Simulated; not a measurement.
# SiNi3: a trial structure relaxed, part 3 of 3

Where does SiNi3 go from the start given, structure reported for this formula (Pm-3m, No. 221)?

DFT r2SCAN, scalar-relativistic, plane waves, PAW. The steps go on from the part before.

**4. Relaxing cell and atoms**

The input, input.yaml:

```yaml
crystal:
  lattice:
    - [3.4649601049, 0.0, 0.0]
    - [0.0, 3.4649601049, 0.0]
    - [0.0, 0.0, 3.4649601049]
  atoms:
    - { symbol: Si, position: [0.0, 0.0, 0.0] }
    - { symbol: Ni, position: [0.0, 0.5, 0.5] }
    - { symbol: Ni, position: [0.5, 0.0, 0.5] }
    - { symbol: Ni, position: [0.5, 0.5, 0.0] }
basis:
  ecutwfc: 500
kpoints:
  mp_grid: { grid: [14, 14, 14] }
hamiltonian:
  xc: r2scan
scf:
  occupations: { method: gaussian, width: 0.1 }
output:
  forces: true
  stress: true
  eigenvalues: true
relax:
  adjacent_minimum: "off"
  f_tol: 0.01
  max_steps: 80
  cell: { stress_tol: 0.05 }
```

Started as:

```bash
dft run input.yaml --threads 1 --pin off --max-ram 3072MiB --backend cpu --events-out ev --progress --plain --runs-dir out
```

Log (excerpt; [...] marks lines left out):

```text
Warning: RAYON_NUM_THREADS=1 ignored (pool sized by the plan → 1); use --threads N
[...]
Pseudopotentials: kind: paw
Pseudopotential: Si, paw, valence charge 4, recommended cutoff 500 eV (meta_gga), Si.paw
Pseudopotential: Ni, paw, valence charge 18, recommended cutoff 500 eV (meta_gga), Ni.paw
Functional definition: r2SCAN
[...]
Crystal: 4 atoms, lattice volume = 41.600 Å³
[...]
  cell:  # Å, volume = 41.5915 Å³
    - [3.464721219771346, 6.269303204385533e-38, -2.0061770254033706e-36]
    - [-1.943483993359515e-36, 3.464721219771346, 0.0]
    - [-2.0061770254033706e-36, 0.0, 3.464721219771346]
  atoms:
    - { symbol: Si, position: [7.633168086437402e-39, -3.6752290786550446e-39, -1.4135496456365558e-40] }
    - { symbol: Ni, position: [-3.6752290786550544e-39, 0.5, 0.5] }
    - { symbol: Ni, position: [0.5, 3.392519149527734e-39, 0.5] }
    - { symbol: Ni, position: [0.5, 0.5, -1.4135496456367521e-40] }
```

Run time: 25 s. Hardware: 1 thread of AMD EPYC 9R45 (Zen 5), shared host; peak memory 0.58 GiB.

Relaxation path:

```csv
step,energy from step 1 (eV/cell),largest force component (eV/Å),pressure (GPa),volume (Å³)
1,0.0000,0.0000,-0.10,41.60
2,0.0000,0.0000,-0.05,41.59
3,0.0000,0.0000,-0.05,41.59
```

Step 1 is the start. Step 3 repeats the geometry before it on a plane-wave basis chosen anew for that cell, so its energy need not be comparable with the rows above.

|  | before | after | change |
| --- | --- | --- | --- |
| a (Å) | 3.465 | 3.465 | 0.0 % |
| b (Å) | 3.465 | 3.465 | 0.0 % |
| c (Å) | 3.465 | 3.465 | 0.0 % |
| volume (Å³/atom) | 10.40 | 10.40 | 0.0 % |
| shortest distance (Å) | 2.450 | 2.450 | 0.0 % |
| space group (0.01 Å) | Pm-3m | Pm-3m | same |

The run keeps the 48 symmetry operations of the start, so it could not have lowered the symmetry.

**5. Results**

What follows sums up all 3 parts. Changes of volume or cell count from the first structure of part 1.

Formation energies count from the elements, computed with the same settings in runs not shown here.

```
                          quantity                                                                      value
                              cell  a = 3.465 Å, b = 3.465 Å, c = 3.465 Å, α = 90.00°, β = 90.00°, γ = 90.00°
                       space group                                                            Pm-3m (No. 221)
                            volume                                                              10.40 Å³/atom
                   gap on the mesh                                                               none (metal)
formation energy from the elements                                                             -0.437 eV/atom
```

In words: The space group stayed Pm-3m, and from the first guess the volume went from 11.20 to 10.40 Å³/atom. With -0.44 eV/atom it lies under the elements, which doesn't yet make it stable against other compounds of them. A spin-polarised run here lost its starting moments, which speaks against magnetism, though one start doesn't rule it out.
